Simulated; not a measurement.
**GaLi− (doublet): wave-function methods side by side at distance Ga1–Li2 = 3.837 Å, aug-cc-pVDZ**

How much of the correlation energy of GaLi− (doublet) does each wave-function method recover here?

Method: aug-cc-pVDZ, core rule «outside noble gas», up to 15 orbitals frozen; program: unnamed code, Gaussian basis.

Plan: UHF; CCSD(T) on ROHF; CCSD(T) on UHF; BCCD(T) on ROHF; CISD; CCSDT(Q) on ROHF; CCSDT(Q) on UHF; CASSCF and MRCISD+Q, 3 electrons in 3 orbitals; CASSCF and NEVPT2, 3 electrons in 3 orbitals; Full CI.

30 further runs of the same task are left out: 12 for a known fault of the program, 14 that didn't finish, 4 set aside as unsound or not needed.

## 1. The geometry

The geometry derives from a PBE0/def2-TZVPD stationary point (not a proven minimum). One bond is set to the value named and the two fragments are kept rigid. No spin-orbit coupling is included. The filled d shell of Ga may be among the frozen orbitals whatever the setting's name suggests; the logs give the count.

2 atoms, charge -1, spin multiplicity 2.

Atoms are counted from 1 here; the program's logs count them from 0.

No contacts short enough for the rule that draws bonds.

In the tables R marks a restricted open-shell determinant and U an unrestricted one; 'pair' is the active space of 3 electrons in 3 orbitals; energies count from the table's Hartree-Fock row.

## 2. UHF

in.yaml

```yaml
crystal:
  periodic: [false, false, false]
  atoms:
    - {symbol: Ga, position_ang: [0.000000, 0.000000, 0.000000]}
    - {symbol: Li, position_ang: [0.000000, 0.000000, 3.837000]}
basis:
  gaussian: {orbitals: aug-cc-pVDZ}
total_charge: -1
magnetization: {spin_polarized: true, initial_magnetization: 1}
hamiltonian: {xc: hf}
output: {orbitals: {seedname: orbitals}}
```

On the command line:

```bash
$ dft run in.yaml --threads 1 --pin off --events-out ev --progress --plain --max-ram 2393MiB
```

Output:

```text
Functional definition: HF
  name "HF"
  cite "Fock, Z. Phys. 61, 126 (1930) doi:10.1007/BF01340294"
  parent pbe
  exchange = exact_x
  correlation = 0
609 factors; integrals over basis functions are off by at most 4.9e-4 eV
mean field evaluation 1: about -52530.7573 eV, gradient 8.1e0 eV
mean field evaluation 2: about -52530.7581 eV, gradient 8.1e0 eV
mean field evaluation 4: about -52534.5638 eV, gradient 4.3e0 eV
mean field evaluation 8: about -52535.1697 eV, gradient 6.4e-1 eV
mean field evaluation 16: about -52535.6405 eV, gradient 8.4e-4 eV
mean field evaluation 32: about -52535.6405 eV, gradient 4.3e-6 eV
mean field evaluation 64: about -52535.4242 eV, gradient 7.9e-1 eV
mean field evaluation 96: about -52535.6326 eV, gradient 2.1e-1 eV
mean field evaluation 128: about -52534.2377 eV, gradient 3.5e0 eV
mean field evaluation 160: about -52534.3041 eV, gradient 5.8e-1 eV
mean field evaluation 192: about -52534.6475 eV, gradient 1.8e-1 eV
mean field evaluation 224: about -52535.3211 eV, gradient 7.5e-1 eV
mean field evaluation 256: about -52534.3461 eV, gradient 5.3e0 eV
mean field evaluation 288: about -52534.5821 eV, gradient 5.4e0 eV
mean field evaluation 320: about -52535.3934 eV, gradient 8.3e-1 eV
mean field evaluation 352: about -52535.2141 eV, gradient 5.8e-1 eV
mean field evaluation 384: about -52523.6075 eV, gradient 8.8e0 eV
mean field -52535.64054711 eV, -1930.6491801703 hartree, gradient 1.9e-5 eV, S^2 1.634404; 15 other end points of the search recorded, 0 dependent functions left out
reference -52535.64054711 eV, -1930.6491801703 hartree; 18, 17 occupied and 41, 42 virtual orbitals, 609 factors
Total energy: -52535.64054711 eV, -1930.6491801703 hartree
```

It took 7.5 s on 1 thread of Arm Neoverse V2, shared host.

From the report: ⟨S²⟩ of the determinant 1.634 (pure doublet: 0.75). The determinant is far from a pure spin state, so its energy mixes those of several spin states (harmless only where they are near-degenerate, as at dissociation).

## 3. CCSD(T) on ROHF

in.yaml

```yaml
crystal:
  periodic: [false, false, false]
  atoms:
    - {symbol: Ga, position_ang: [0.000000, 0.000000, 0.000000]}
    - {symbol: Li, position_ang: [0.000000, 0.000000, 3.837000]}
basis:
  gaussian: {orbitals: aug-cc-pVDZ}
total_charge: -1
magnetization: {spin_polarized: false, initial_magnetization: 1}
correlation: {method: ccsd_t, electrons: outside_noble_gas}
output: {forces: true}
```

Same command.

Output (excerpt; [...] marks lines left out):

```text
Functional definition: HF
  name "HF"
  cite "Fock, Z. Phys. 61, 126 (1930) doi:10.1007/BF01340294"
  parent pbe
[...]
609 factors; integrals over basis functions are off by at most 4.9e-4 eV
[...]
mean field -52535.04853818 eV, -1930.6274242434 hartree, gradient 2.3e-6 eV, S^2 0.750000; 14 other end points of the search recorded, 0 dependent functions left out
[...]
determinant -52535.04853818 eV, -1930.6274242434 hartree, with singles and doubles -52537.35539666 eV, -1930.7121997289 hartree
determinant -52534.86960150 eV, -1930.6208484416 hartree, with singles and doubles -52536.97511313 eV, -1930.6982245668 hartree
determinant -52534.28203453 eV, -1930.5992557537 hartree, with singles and doubles -52536.39214551 eV, -1930.6768009020 hartree
determinant -52534.20893807 eV, -1930.5965695084 hartree, with singles and doubles -52536.35151575 eV, -1930.6753077859 hartree
[...]
determinant -52534.86960150 eV, -1930.6208484416 hartree, with singles and doubles -52536.97673758 eV, -1930.6982842643 hartree
[...]
unrestricted determinant -52535.64054711 eV, -1930.6491801703 hartree, S^2 1.6344
15 core orbitals not correlated: weight in the atoms' cores, before any rotation towards them, 1.000 or more for the frozen orbitals, at most 0.000 for the correlated occupied ones
reference -52535.04853818 eV, -1930.6274242434 hartree; 3, 2 occupied and 41, 42 virtual orbitals, 609 factors
second order -1.55740212 eV of doubles, -0.04389523 eV of singles
cycle   1  -2.29305976 eV  change    1.3e-6 eV  update   4.9e-6
[...]
cycle  11  -2.29305713 eV  change    9.9e-8 eV  update   1.2e-7
perturbative correction -0.11381384 eV, -0.0041825815 hartree
[...]
Total energy: -52537.45540916 eV, -1930.7158751202 hartree
Atom 0 at     0.000000     0.000000     0.000000 Å, force     0.000000    -0.000000     0.341262 eV/Å
Atom 1 at     0.000000     0.000000     3.837000 Å, force     0.000000     0.000000    -0.341262 eV/Å
Dipole moment:    -0.000000    -0.000000    -1.864408 e Å
```

Run time: 25 s. Hardware: 1 thread of Arm Neoverse V2, shared host.

From the report: correlation -2.4069 eV; T1 0.092; largest double amplitude 0.19.

## 4. CCSD(T) on UHF

Edit in.yaml of step 3 so:

```diff
@@ -8,3 +8,3 @@
 total_charge: -1
-magnetization: {spin_polarized: false, initial_magnetization: 1}
+magnetization: {spin_polarized: true, initial_magnetization: 1}
 correlation: {method: ccsd_t, electrons: outside_noble_gas}
```

The command is unchanged.

Output (excerpt; [...] marks lines left out):

```text
Functional definition: HF
  name "HF"
  cite "Fock, Z. Phys. 61, 126 (1930) doi:10.1007/BF01340294"
  parent pbe
[...]
609 factors; integrals over basis functions are off by at most 4.9e-4 eV
[...]
mean field -52535.64054711 eV, -1930.6491801703 hartree, gradient 7.7e-6 eV, S^2 1.634404; 42 other end points of the search recorded, 0 dependent functions left out
determinant -52535.64054711 eV, -1930.6491801703 hartree, with singles and doubles -52537.34004810 eV, -1930.7116356796 hartree
determinant -52535.45517724 eV, -1930.6423679531 hartree, with singles and doubles -52537.20455465 eV, -1930.7066563871 hartree
determinant -52535.29891269 eV, -1930.6366253367 hartree, with singles and doubles -52536.86357416 eV, -1930.6941255851 hartree
determinant -52535.18195498 eV, -1930.6323272202 hartree, with singles and doubles -52536.81732976 eV, -1930.6924261350 hartree
[...]
determinant -52535.12019561 eV, -1930.6300576052 hartree, with singles and doubles -52537.34286474 eV, -1930.7117391894 hartree
15 core orbitals not correlated: weight in the atoms' cores, before any rotation towards them, 1.000 or more for the frozen orbitals, at most 0.000 for the correlated occupied ones
reference -52535.64054711 eV, -1930.6491801703 hartree; 3, 2 occupied and 41, 42 virtual orbitals, 609 factors
second order -1.15330461 eV of doubles, -0.00000000 eV of singles
cycle   1  -1.71602662 eV  change    1.8e-6 eV  update   7.4e-6
[...]
cycle  11  -1.71600537 eV  change    3.2e-8 eV  update   1.3e-7
perturbative correction -0.07630014 eV, -0.0028039784 hartree
[...]
Total energy: -52537.43285262 eV, -1930.7150461827 hartree
Atom 0 at     0.000000     0.000000     0.000000 Å, force     0.000000    -0.000000     0.328416 eV/Å
Atom 1 at     0.000000     0.000000     3.837000 Å, force    -0.000000     0.000000    -0.328416 eV/Å
Dipole moment:    -0.000000    -0.000000    -1.893824 e Å
```

Wall time 44 s (1 thread of Arm Neoverse V2, shared host).

From the report: ⟨S²⟩ of the determinant 1.634 (pure doublet: 0.75); correlation -1.7923 eV; T1 0.079; largest double amplitude 0.09. The determinant is far from a pure spin state, so its energy mixes those of several spin states (harmless only where they are near-degenerate, as at dissociation).

## 5. BCCD(T) on ROHF

in.yaml

```yaml
crystal:
  periodic: [false, false, false]
  atoms:
    - {symbol: Ga, position_ang: [0.000000, 0.000000, 0.000000]}
    - {symbol: Li, position_ang: [0.000000, 0.000000, 3.837000]}
basis:
  gaussian: {orbitals: aug-cc-pVDZ}
total_charge: -1
magnetization: {spin_polarized: false, initial_magnetization: 1}
correlation: {method: bccd_t, electrons: outside_noble_gas}
```

Same command.

Output (excerpt; [...] marks lines left out):

```text
Functional definition: HF
  name "HF"
  cite "Fock, Z. Phys. 61, 126 (1930) doi:10.1007/BF01340294"
  parent pbe
[...]
609 factors; integrals over basis functions are off by at most 4.9e-4 eV
[...]
mean field -52535.04853818 eV, -1930.6274242434 hartree, gradient 2.3e-6 eV, S^2 0.750000; 14 other end points of the search recorded, 0 dependent functions left out
[...]
determinant -52535.04853818 eV, -1930.6274242434 hartree, with singles and doubles -52537.35539666 eV, -1930.7121997289 hartree
determinant -52534.86960150 eV, -1930.6208484416 hartree, with singles and doubles -52536.97511313 eV, -1930.6982245668 hartree
determinant -52534.28203453 eV, -1930.5992557537 hartree, with singles and doubles -52536.39214551 eV, -1930.6768009020 hartree
determinant -52534.20893807 eV, -1930.5965695084 hartree, with singles and doubles -52536.35151575 eV, -1930.6753077859 hartree
[...]
determinant -52532.78053011 eV, -1930.5440764841 hartree, with singles and doubles -52535.38781535 eV, -1930.6398924493 hartree
determinant -52535.04853818 eV, -1930.6274242434 hartree, with singles and doubles -52537.34159921 eV, -1930.7116926817 hartree
determinant -52534.86960150 eV, -1930.6208484416 hartree, with singles and doubles -52536.97673758 eV, -1930.6982842643 hartree
[...]
unrestricted determinant -52535.64054711 eV, -1930.6491801703 hartree, S^2 1.6344
15 core orbitals not correlated: weight in the atoms' cores, before any rotation towards them, 1.000 or more for the frozen orbitals, at most 0.000 for the correlated occupied ones
reference -52535.04853818 eV, -1930.6274242434 hartree; 3, 2 occupied and 41, 42 virtual orbitals, 609 factors
second order -1.55740212 eV of doubles, -0.04389523 eV of singles
cycle   1  -2.31005720 eV  change   -1.7e-2 eV  update   4.1e-2
[...]
cycle  20  -2.30627571 eV  change    4.1e-6 eV  update   5.8e-6
perturbative correction -0.08935149 eV, -0.0032836067 hartree
Total energy: -52537.44416538 eV, -1930.7154619189 hartree
```

Run time: 23 s. Hardware: 1 thread of Arm Neoverse V2, shared host.

From the report: correlation -2.3956 eV; largest double amplitude 0.11.

## 6. CISD

Edit in.yaml of step 5 so:

```diff
@@ -9,2 +9,2 @@
 magnetization: {spin_polarized: false, initial_magnetization: 1}
-correlation: {method: bccd_t, electrons: outside_noble_gas}
+correlation: {active_space: {ras: {orbitals: [2, 1, 41], electrons: 5, max_holes: 2, max_particles: 2}, fixed_orbitals: true}}
```

The command is unchanged.

Output (excerpt; [...] marks lines left out):

```text
Functional definition: HF
  name "HF"
  cite "Fock, Z. Phys. 61, 126 (1930) doi:10.1007/BF01340294"
  parent pbe
[...]
609 factors; integrals over basis functions are off by at most 4.9e-4 eV
[...]
mean field -52535.04853818 eV, -1930.6274242434 hartree, gradient 2.3e-6 eV, S^2 0.750000; 11 other end points of the search recorded, 0 dependent functions left out
reference -52535.04853818 eV, -1930.6274242434 hartree; 18, 17 occupied and 41, 42 virtual orbitals, 609 factors
state -52537.17702450 eV, -1930.7056446727 hartree
Total energy: -52537.17702450 eV, -1930.7056446727 hartree
```

It took 4.5 s on 1 thread of Arm Neoverse V2, shared host.

From the report: 5,420 determinants.

## 7. CCSDT(Q) on ROHF

Edit in.yaml of step 6 so:

```diff
@@ -9,2 +9,2 @@
 magnetization: {spin_polarized: false, initial_magnetization: 1}
-correlation: {active_space: {ras: {orbitals: [2, 1, 41], electrons: 5, max_holes: 2, max_particles: 2}, fixed_orbitals: true}}
+correlation: {method: ccsdt_q, electrons: outside_noble_gas}
```

The command is unchanged.

Output (excerpt; [...] marks lines left out):

```text
Functional definition: HF
  name "HF"
  cite "Fock, Z. Phys. 61, 126 (1930) doi:10.1007/BF01340294"
  parent pbe
[...]
1025 factors; integrals over basis functions are off by at most 1.4e-7 eV
[...]
mean field -52535.04853833 eV, -1930.6274242488 hartree, gradient 2.7e-6 eV, S^2 0.750000; 14 other end points of the search recorded, 0 dependent functions left out
[...]
determinant -52535.04853833 eV, -1930.6274242488 hartree, with singles and doubles -52537.35540764 eV, -1930.7122001321 hartree
determinant -52534.86960682 eV, -1930.6208486370 hartree, with singles and doubles -52536.97512010 eV, -1930.6982248228 hartree
determinant -52534.28203625 eV, -1930.5992558168 hartree, with singles and doubles -52536.39215446 eV, -1930.6768012309 hartree
determinant -52534.20893749 eV, -1930.5965694871 hartree, with singles and doubles -52536.35152036 eV, -1930.6753079552 hartree
[...]
determinant -52532.78053227 eV, -1930.5440765633 hartree, with singles and doubles -52535.38785195 eV, -1930.6398937944 hartree
determinant -52535.04853833 eV, -1930.6274242488 hartree, with singles and doubles -52537.34160668 eV, -1930.7116929565 hartree
determinant -52534.86960682 eV, -1930.6208486370 hartree, with singles and doubles -52536.97674244 eV, -1930.6982844429 hartree
unrestricted determinant -52535.64055353 eV, -1930.6491804061 hartree, S^2 1.6344
15 core orbitals not correlated: weight in the atoms' cores, before any rotation towards them, 1.000 or more for the frozen orbitals, at most 0.000 for the correlated occupied ones
reference -52535.04853833 eV, -1930.6274242488 hartree; 3, 2 occupied and 41, 42 virtual orbitals, 1025 factors
second order -1.55741837 eV of doubles, -0.04389525 eV of singles
cycle   1  -1.99111280 eV  change   -3.9e-1 eV  update   1.2e-1
[...]
cycle  36  -2.44910872 eV  change   -1.0e-7 eV  update   4.0e-7
perturbative correction -0.00869437 eV, -0.0003195123 hartree
Total energy: -52537.50634142 eV, -1930.7177468465 hartree
```

Wall time 58 s (1 thread of Arm Neoverse V2, shared host); peak memory 0.28 GiB.

From the report: correlation -2.4578 eV; T1 0.086; largest double amplitude 0.24.

(Continued in part 2 of 2.)
